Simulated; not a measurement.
# CdSeO3: one candidate of a structure search, part 3 of 3

Where does this trial cell of CdSeO3 go when cell and atoms are let free?

DFT PBE, scalar-relativistic, plane waves, PAW. Earlier steps stand in the parts before.

## 6. Full relaxation

The end of the coarse run is made exact in the group found at a tolerance of 0.06 Å and reduced to its primitive cell.

The input, input.yaml:

```yaml
crystal:
  lattice:
    - [2.7014442099, 1.5596795418, 2.521808245]
    - [-2.7014442099, 1.5596795418, 2.521808245]
    - [0.0, -3.1193590835, 2.521808245]
  atoms:
    - { symbol: Cd, position: [0.5, 0.5, 0.5] }
    - { symbol: Se, position: [0.0, 0.0, 0.0] }
    - { symbol: O, position: [0.5, 0.9162870922, 0.0837129078] }
    - { symbol: O, position: [0.9162870922, 0.0837129078, 0.5] }
    - { symbol: O, position: [0.0837129078, 0.5, 0.9162870922] }
basis:
  ecutwfc: 420
kpoints:
  mp_grid: { grid: [12, 12, 12] }
hamiltonian:
  xc: pbe
scf:
  occupations: { method: gaussian, width: 0.1 }
output:
  forces: true
  stress: true
  eigenvalues: true
  write_density: true
  write_potential: true
  elf: true
  volumetric_format: npy
relax:
  adjacent_minimum: "off"
  f_tol: 0.01
  max_steps: 80
  cell: { stress_tol: 0.05 }
```

On the command line:

```
dft run input.yaml --threads 1 --pin off --max-ram 2560MiB --backend cpu --events-out ev --progress --plain --runs-dir out
```

Standard output:

```text
Warning: RAYON_NUM_THREADS=1 ignored (pool sized by the plan → 1); use --threads N
Engine: dft, x86_64-unknown-linux-gnu
Pseudopotentials: kind: paw
Pseudopotential: Cd, paw, valence charge 20, recommended cutoff 420 eV (normal), Cd.paw
Pseudopotential: Se, paw, valence charge 16, recommended cutoff 420 eV (normal), Se.paw
Pseudopotential: O, paw, valence charge 6, recommended cutoff 420 eV (normal), O.paw
Functional definition: PBE
  parameter kappa = 0.804
  parameter beta = 0.06672455060314922
  exchange = pbe_x(kappa = kappa, mu = beta*pi^2/3)
  correlation = pbe_c(beta = beta)
Crystal: 5 atoms, lattice volume = 63.752 Å³
Basis set: ecut = 420 eV, 1227 PW (Γ), exchange–correlation on 54×54×54 points (8 copies of the dense FFT grid, shifted against one another)
Bands: 33, of which v1, the nominal top of the filled ones, is band 27 counted from 1 (26 counted from 0)
Symmetry: 6 space group operations
Space group: R32 (ITA 155), of the structure as read, at distance tolerance 4.0e-5 Å
k-points: 189 of 1728 (time reversal used)
Non-local potential: Cd, projectors of the file, l = 0: 3, l = 1: 2, l = 2: 2, l = 3: 1
Non-local potential: Se, projectors of the file, l = 0: 2, l = 1: 2, l = 2: 3, l = 3: 1
Non-local potential: O, projectors of the file, l = 0: 2, l = 1: 2, l = 2: 1
PAW form: soft (Blöchl's): semilocal exchange-correlation on the pseudo side does not see the compensation charge
PAW one-centre angular grid: Cd, 590 points (default); XC on 64 Gauss nodes
PAW one-centre angular grid: Se, 590 points (default); XC on 64 Gauss nodes
PAW one-centre angular grid: O, 110 points (default); XC on 64 Gauss nodes
Initial density: superposition of atomic densities (neutral atoms: chi_scale 0, normalization atom), corrected by the library's trained network
Initial wavefunctions: pseudopotential atomic-orbital guess
Functional: x = pbe(κ = 0.804, μ = 0.2195149727645171), c = pbe(β = 0.06672455060314922)
SCF iter   1: F=—  HF=-15420.692935 eV  |F-HF|=—  |Δ(HF+E_count)|=         —  Δρ=6.28e-3  dr2=1.02e-2  ethr=1.77e-3  ⟨swp⟩=6.1  Hψ=24147  notcnv=0
preconditioner: auto → Kerker (q_TF=auto, 2.654 Å⁻¹)  [metal: Δε(μ)=0.066 eV  Ē_g=12.501 eV  σ=0.100 eV  W_gap=0.36  n_scr=20 (ndim 8)  ℏωp=27.9 eV  f_vac=0.019  D(μ)=0.10/eV (n_scr^D=0)]
SCF iter   2: F=—  HF=-15420.692956 eV  |F-HF|=—  |Δ(HF+E_count)|=   2.12e-5  Δρ=3.20e-3  dr2=2.84e-3  ethr=1.89e-5  ⟨swp⟩=2.2  Hψ=9520  notcnv=0  defer=1
SCF iter   3: F=—  HF=-15420.692601 eV  |F-HF|=—  |Δ(HF+E_count)|=   3.56e-4  Δρ=1.09e-3  dr2=7.20e-4  ethr=5.27e-6  ⟨swp⟩=2.1  Hψ=9336  notcnv=0  defer=1
SCF iter   4: F=—  HF=-15420.692429 eV  |F-HF|=—  |Δ(HF+E_count)|=   1.72e-4  Δρ=3.18e-4  dr2=9.42e-5  ethr=1.33e-6  ⟨swp⟩=2.1  Hψ=7680  notcnv=0  defer=1
SCF iter   5: F=—  HF=-15420.692371 eV  |F-HF|=—  |Δ(HF+E_count)|=   5.85e-5  Δρ=9.15e-5  dr2=6.99e-6  ethr=1.74e-7  ⟨swp⟩=2.1  Hψ=9733  notcnv=0  defer=1
SCF iter   6: F=—  HF=-15420.692367 eV  |F-HF|=—  |Δ(HF+E_count)|=   3.64e-6  Δρ=4.93e-5  dr2=8.81e-7  ethr=1.29e-8  ⟨swp⟩=2.0  Hψ=10231  notcnv=0  defer=1
SCF iter   7: F=-15420.692368 eV  HF=-15420.692368 eV  |F-HF|=2.69e-8  |Δ(HF+E_count)|=   7.63e-7  Δρ=1.38e-5  dr2=7.86e-8  ethr=1.85e-10  ⟨swp⟩=9.2  Hψ=41280  notcnv=0
SCF 1 converged in 7 iterations: F = -15420.692368 eV  dr2 = 7.86e-8
relax step   1: F+E_penalty+E_count = -15420.69236798 eV  Δ(F+E_penalty+E_count) = +0.000e0 eV  max|allowed force component| = 1.383e-2 eV/Å  Δτ_max = 0.0000 Å  P = +0.054 GPa  Ω = 63.752 Å³  (7 SCF iters, dr2 threshold 1.00e-7 eV, accepted)
Crystal: 5 atoms, lattice volume = 63.770 Å³
Initial density: handed on by an earlier stage of this run
Initial wavefunctions: those handed on with the density
iter 1 solved again at ethr=1.04e-8 eV; its pass at ethr=3.10e-3 eV (dr2=5.59e-6 eV) is discarded
SCF iter   1: F=—  HF=-15420.692389 eV  |F-HF|=—  |Δ(HF+E_count)|=         —  Δρ=1.48e-4  dr2=5.37e-6  ethr=1.04e-8  ⟨swp⟩=2.0  Hψ=27788  notcnv=0
preconditioner: auto → Kerker (q_TF=auto, 2.654 Å⁻¹)  [metal: Δε(μ)=0.053 eV  Ē_g=12.503 eV  σ=0.100 eV  W_gap=0.29  n_scr=20 (ndim 8)  ℏωp=27.9 eV  f_vac=0.019  D(μ)=0.11/eV (n_scr^D=0)]
SCF iter   2: F=—  HF=-15420.692344 eV  |F-HF|=—  |Δ(HF+E_count)|=   4.47e-5  Δρ=7.74e-5  dr2=1.95e-6  ethr=9.94e-9  ⟨swp⟩=1.0  Hψ=6237  notcnv=0
SCF iter   3: F=—  HF=-15420.692344 eV  |F-HF|=—  |Δ(HF+E_count)|=   1.74e-7  Δρ=2.88e-5  dr2=5.88e-7  ethr=3.61e-9  ⟨swp⟩=2.7  Hψ=9093  notcnv=0
SCF iter   4: F=—  HF=-15420.692344 eV  |F-HF|=—  |Δ(HF+E_count)|=   1.21e-7  Δρ=1.02e-5  dr2=7.33e-8  ethr=1.09e-9  ⟨swp⟩=2.1  Hψ=8003  notcnv=0
SCF iter   5: F=-15420.692344 eV  HF=-15420.692344 eV  |F-HF|=1.50e-9  |Δ(HF+E_count)|=   1.00e-8  Δρ=2.74e-6  dr2=2.93e-9  ethr=3.68e-11  ⟨swp⟩=7.0  Hψ=32291  notcnv=0
SCF 2 converged in 5 iterations: F = -15420.692344 eV  dr2 = 2.93e-9
relax step   2: F+E_penalty+E_count = -15420.69234361 eV  Δ(F+E_penalty+E_count) = +2.437e-5 eV  max|allowed force component| = 8.139e-3 eV/Å  Δτ_max = 0.0009 Å  P = -0.003 GPa  Ω = 63.770 Å³  energy of the carried Pulay correction = -6.620e-5 eV  (5 SCF iters, dr2 threshold 1.99e-8 eV, accepted)
Initial wavefunctions: pseudopotential atomic-orbital guess (no wavefunctions were taken with the density)
iter 1 solved again at ethr=1.03e-7 eV; its pass at ethr=3.10e-3 eV (dr2=5.54e-5 eV) is discarded
SCF iter   1: F=—  HF=-15420.692443 eV  |F-HF|=—  |Δ(HF+E_count)|=         —  Δρ=4.07e-6  dr2=3.20e-9  ethr=1.03e-7  ⟨swp⟩=3.0  Hψ=38657  notcnv=0
eigensolver tolerance schedule: the retry pair's looser diagonalisation over-reported the residual by 17313.24 of it (diagonalisation noise at 1.34 of the residual, at the tolerance the schedule requests for it); recorded, not acted on — ethr = c·dr2/N_el stays at c = 1.0e-1
preconditioner: auto → Kerker (q_TF=auto, 2.654 Å⁻¹)  [metal: Δε(μ)=0.054 eV  Ē_g=12.504 eV  σ=0.100 eV  W_gap=0.29  n_scr=20 (ndim 8)  ℏωp=27.9 eV  f_vac=0.019  D(μ)=0.11/eV (n_scr^D=0)]
SCF iter   2: F=—  HF=-15420.692403 eV  |F-HF|=—  |Δ(HF+E_count)|=   4.02e-5  Δρ=2.48e-6  dr2=1.76e-9  ethr=5.93e-12  ⟨swp⟩=3.0  Hψ=13127  notcnv=0
SCF iter   3: F=—  HF=-15420.692403 eV  |F-HF|=—  |Δ(HF+E_count)|=  7.33e-10  Δρ=1.19e-6  dr2=6.12e-10  ethr=3.25e-12  ⟨swp⟩=2.0  Hψ=7487  notcnv=0
SCF iter   4: F=—  HF=-15420.692403 eV  |F-HF|=—  |Δ(HF+E_count)|=  2.62e-10  Δρ=4.84e-7  dr2=1.85e-10  ethr=1.13e-12  ⟨swp⟩=2.1  Hψ=7769  notcnv=0
SCF iter   5: F=-15420.692403 eV  HF=-15420.692403 eV  |F-HF|=3.64e-12  |Δ(HF+E_count)|=  7.28e-12  Δρ=1.68e-7  dr2=2.17e-11  ethr=1.00e-12  ⟨swp⟩=4.3  Hψ=26445  notcnv=0
SCF 3 converged in 5 iterations: F = -15420.692403 eV  dr2 = 2.17e-11
relax step   3: F+E_penalty+E_count = -15420.69240295 eV  Δ(F+E_penalty+E_count) = -5.934e-5 eV  max|allowed force component| = 8.139e-3 eV/Å  Δτ_max = 0.0000 Å  P = -0.001 GPa  Ω = 63.770 Å³  stress off target by 1.66e-2 GPa  SCF on the basis re-selected at this cell (its energy is not comparable with the rows above)  (5 SCF iters)
basis re-selected at this cell: Δ(F+E_penalty+E_count) = -5.934e-5 eV, ΔP = +0.002 GPa vs the last step (what re-selecting the basis moved, of the pressure what is left beyond the Pulay correction that the steps carried, after the strain that the cell walked since its last selection, with what the two solves' SCF thresholds leave and, on support functions, any second-order correction that the steps lacked; it is no measure of the basis error at this ecutwfc). This SCF's stress stands 1.66e-2 GPa from its target on what of the cell is left free (relax.cell.stress_tol is 5.00e-2 GPa) and its largest allowed force component is 8.14e-3 eV/Å (relax.f_tol is 1.00e-2 eV/Å): within both
SCF converged after 5 iterations
Free energy (F): -15420.692403 eV
Harris-Foulkes:  -15420.692403 eV  (|F-HF|=3.64e-12)
Internal energy: -15420.691868 eV  (E = F + TS)
E sigma→0 (E₀):  -15420.692135 eV
Entropy (-TS):   -0.000535 eV (-0.107 meV/atom)
Fermi energy:    11.118536 eV
--- Per-component energies (eV) ---
  E_band       = -790.836402
  E_kinetic    = 1139.657397
  E_local      = -6095.285423  (includes V_loc(G=0)·N_el)
  E_nonlocal   = -407.863509
  E_hartree    = 2804.890999
  E_xc         = -499.136996
  E_vxc        = -598.150253  (∫ρ·V_xc dr)
  E_paw        = -6473.893608  (= ΣΔE_a)
  E_vpaw       = -438.982918  (= ΣTr[D̂ρ^β])
  E_aug_tail   = 0.006270  (compensation charges beyond the density's cutoff)
  E_ewald      = -5889.066998
  E_smearing   = -0.000535  (= −TS)
  E_closure    = -0.000000  (closes the sum)
  Σ components = -15420.692403   (vs F -15420.692403, Δ=0.00e0)
--- Forces (eV/Å), atoms counted from 1 ---
  atom   1  Cd     0.00000000     0.00000000    -0.00000000
  atom   2  Se     0.00000000    -0.00000000    -0.00000000
  atom   3  O     -0.00406934     0.00704831    -0.00000000
  atom   4  O      0.00813869     0.00000000     0.00000000
  atom   5  O     -0.00406934    -0.00704831     0.00000000
  max |Σ_I F_I| component: 2.00e-16 eV/Å
--- Stress (GPa, compression-positive) ---
        0.006184      -0.000000       0.000000
       -0.000000       0.006184      -0.000000
        0.000000      -0.000000      -0.016554
  P = ⅓ Tr σ = -0.0014 GPa (-0.014 kbar)
--- Band table (eV; the first three rows and the last of 189) ---
  k-point 0: bands = ["-91.2038", "-52.3536", "-52.2591", "-52.2591", "-39.7173", "-39.7131", "-39.7131", "-39.7025", "-39.7025", "-9.9048", "-6.8247", "-6.8247", "0.2800", "2.6650", "2.6650", "2.7450", "2.8018", "2.8018", "2.8408", "3.1453", "3.1453", "7.6136", "7.6136", "8.0297", "8.6872", "8.7931", "8.7931", "11.4900", "14.8942", "14.8942", "17.5456", "18.9451", "20.3841"]
  k-point 1: bands = ["-91.2038", "-52.3536", "-52.2592", "-52.2592", "-39.7173", "-39.7131", "-39.7131", "-39.7025", "-39.7025", "-9.8709", "-6.9224", "-6.7646", "0.0647", "2.5491", "2.6477", "2.7554", "2.7873", "2.7986", "2.9569", "3.1440", "3.5300", "7.4144", "7.6218", "8.0771", "8.6954", "8.7874", "8.8392", "11.6026", "14.6005", "15.1166", "17.4689", "18.7883", "20.0328"]
  k-point 2: bands = ["-91.2038", "-52.3536", "-52.2592", "-52.2591", "-39.7173", "-39.7131", "-39.7130", "-39.7025", "-39.7024", "-9.7725", "-7.0696", "-6.7278", "-0.3794", "2.4425", "2.5656", "2.7510", "2.7577", "2.8123", "3.1150", "3.2849", "4.2836", "7.1158", "7.5539", "8.1641", "8.5372", "8.7580", "9.0733", "11.9217", "14.2739", "15.2190", "17.2309", "18.4089", "19.4882"]
  k-point 188: bands = ["-91.2038", "-52.3540", "-52.2595", "-52.2595", "-39.7174", "-39.7128", "-39.7128", "-39.7021", "-39.7021", "-7.6980", "-7.5130", "-7.5130", "-4.9665", "2.8711", "2.8711", "2.8956", "2.9079", "2.9079", "5.1952", "5.1952", "5.7164", "6.8579", "7.3847", "7.3847", "9.5436", "9.5436", "11.5184", "11.6388", "12.1588", "12.1588", "14.2597", "17.8447", "19.2849"]
--- Relaxed structure (2 steps of the walk, 2 accepted, 1 SCFs on fresh bases) ---
  F+E_penalty+E_count = -15420.69240295 eV   max|allowed force component| = 8.139e-3 eV/Å   (the final SCF, on the basis selected at the relaxed cell)
  cell:  # Å, volume = 63.7704 Å³
    - [2.7020125057052056, 1.5600076475393, 2.521470081339374]
    - [-2.7020125057052056, 1.5600076475393, 2.521470081339374]
    - [1.0574577761388246e-36, -3.120015295028607, 2.5214700813703046]
  atoms:
    - { symbol: Cd, position: [0.49999999999999994, 0.49999999999999994, 0.49999999999999994] }
    - { symbol: Se, position: [-4.179729849027373e-32, -4.160718487747936e-32, -4.161992007540197e-32] }
    - { symbol: O, position: [0.4999999999999999, 0.9164627763757783, 0.08353722362422156] }
    - { symbol: O, position: [0.9164627763757783, 0.08353722362422156, 0.49999999999999994] }
    - { symbol: O, position: [0.0835372236242215, 0.4999999999999999, 0.9164627763757784] }
```

It took 3.1 min on 1 thread of AMD EPYC (Zen 3), shared host; peak memory 0.66 GiB.

Step by step:

| step | E - E(step 1) (eV/cell) | largest force component (eV/Å) | pressure (GPa) | volume (Å³) |
| --- | --- | --- | --- | --- |
| 1 | 0.0000 | 0.0138 | 0.05 | 63.75 |
| 2 | 0.0000 | 0.0081 | 0.00 | 63.77 |
| 3 | 0.0000 | 0.0081 | 0.00 | 63.77 |

Step 1 is the start. Step 3 repeats the geometry before it on a plane-wave basis chosen anew for that cell, so its energy need not be comparable with the rows above.

Lengths and angles in the start's conventional setting:

|  | before | after | change |
| --- | --- | --- | --- |
| a (Å) | 5.403 | 5.404 | 0.0 % |
| b (Å) | 5.403 | 5.404 | 0.0 % |
| c (Å) | 7.565 | 7.564 | 0.0 % |
| volume (Å³/atom) | 12.75 | 12.75 | 0.0 % |
| shortest distance (Å) | 2.056 | 2.056 | 0.0 % |
| space group (0.01 Å) | R32 | R32 | same |

Forces and stress were held to the start's 6 operations: a distortion of lower symmetry was not tested.

The maps below are laid out on this run's own conventional cell (a, b, c = 5.404, 5.404, 7.564 Å).

Density in a lattice plane of the grid's cell (edges 5.40 and 7.56 Å, at 0.000 of the third edge), which holds Cd and Se and O.

Ten even steps from ' ' (0.03 e/Å³) to '@' (45.59 e/Å³):
```
::..                              ..
                                    
                                    
                                    
                                    
                                    
                                    
                                    
--::                              ::
++--..        ....              ..--
--::                              ::
                                    
                                    
                                    
                                    
                                    
                                    
                                    
::..                              ..
@@==                              ==
```
Columns run along the first of these edges and rows up along the second, over one cell in 18 and 20 even steps from the bottom left corner. Atoms in the plane (fractional): Cd at (0.00, 0.50), Se at (0.00, 0.00), O at (0.42, 0.50).

ELF in the same plane.

Ten even steps from ' ' (0.02) to '@' (0.88):
```
++##%%++----==--..          ::**%%##
####++++##%%@@%%++..        ..--++##
--::--##%%%%%%@@**::      ........::
    --%%@@@@@@%%++..      ......    
    ::**@@@@%%++::                  
      ..----..                      
....          ..::....            ..
====::....--**%%%%##==..      ..--==
##**==::::##@@%%%%@@##--    ..::==**
@@%%++::::%%%%====%%%%==    ..--++%%
##**==::::##@@%%%%@@##--    ..::==**
====::....--**%%%%##==..      ..--==
....          ..::....            ..
      ..----..                      
    ::**@@@@%%++::                  
    --%%@@@@@@%%++..      ......    
--::--##%%%%%%@@**::      ........::
####++++##%%@@%%++..        ..--++##
++##%%++----==--..          ::**%%##
--++%%**::                ..==##%%++
```
Columns run along the first of these edges and rows up along the second, over one cell in 18 and 20 even steps from the bottom left corner. Atoms in the plane (fractional): Cd at (0.00, 0.50), Se at (0.00, 0.00), O at (0.42, 0.50).

Both are smooth fields of the valence electrons: close to the nuclei they are not physical.

Maxima of ELF outside the ion cores: 0.87 beside O, off the lines to its neighbours, 0.6 Å from O; 0.76 in the shell around Se, 0.7 Å from Se; 0.76 beside Se, off the lines to its neighbours, 0.8 Å from Se.

## 7. Summary of results

What follows sums up all 3 parts. Changes of volume or cell count from the first structure of part 1.

```
                                                              quantity                                                                       value
                                symmetry at the end (tolerance 0.05 Å)                                                   space group R32 (No. 155)
                                                     conventional cell  a = 5.404 Å, b = 5.404 Å, c = 7.564 Å, α = 90.00°, β = 90.00°, γ = 120.00°
                                                                volume                                                               12.75 Å³/atom
energy over the elements (uncorrected; H, N, O, F and Cl as molecules)                                                               -0.45 eV/atom
                                                       gap on the mesh                                                                none (metal)
```

The space group R32 (No. 155) is kept, and the volume per atom shrinks by 12.4 % from the first guess. It lies below the elements, which doesn't yet make it stable: competing phases were not computed in this session. No finished test with a distortion of lower symmetry is shown, so the end may be a saddle point. A spin-polarised run here lost its starting moments, which speaks against magnetism, though one start doesn't rule it out. Other magnetic orders were not searched.
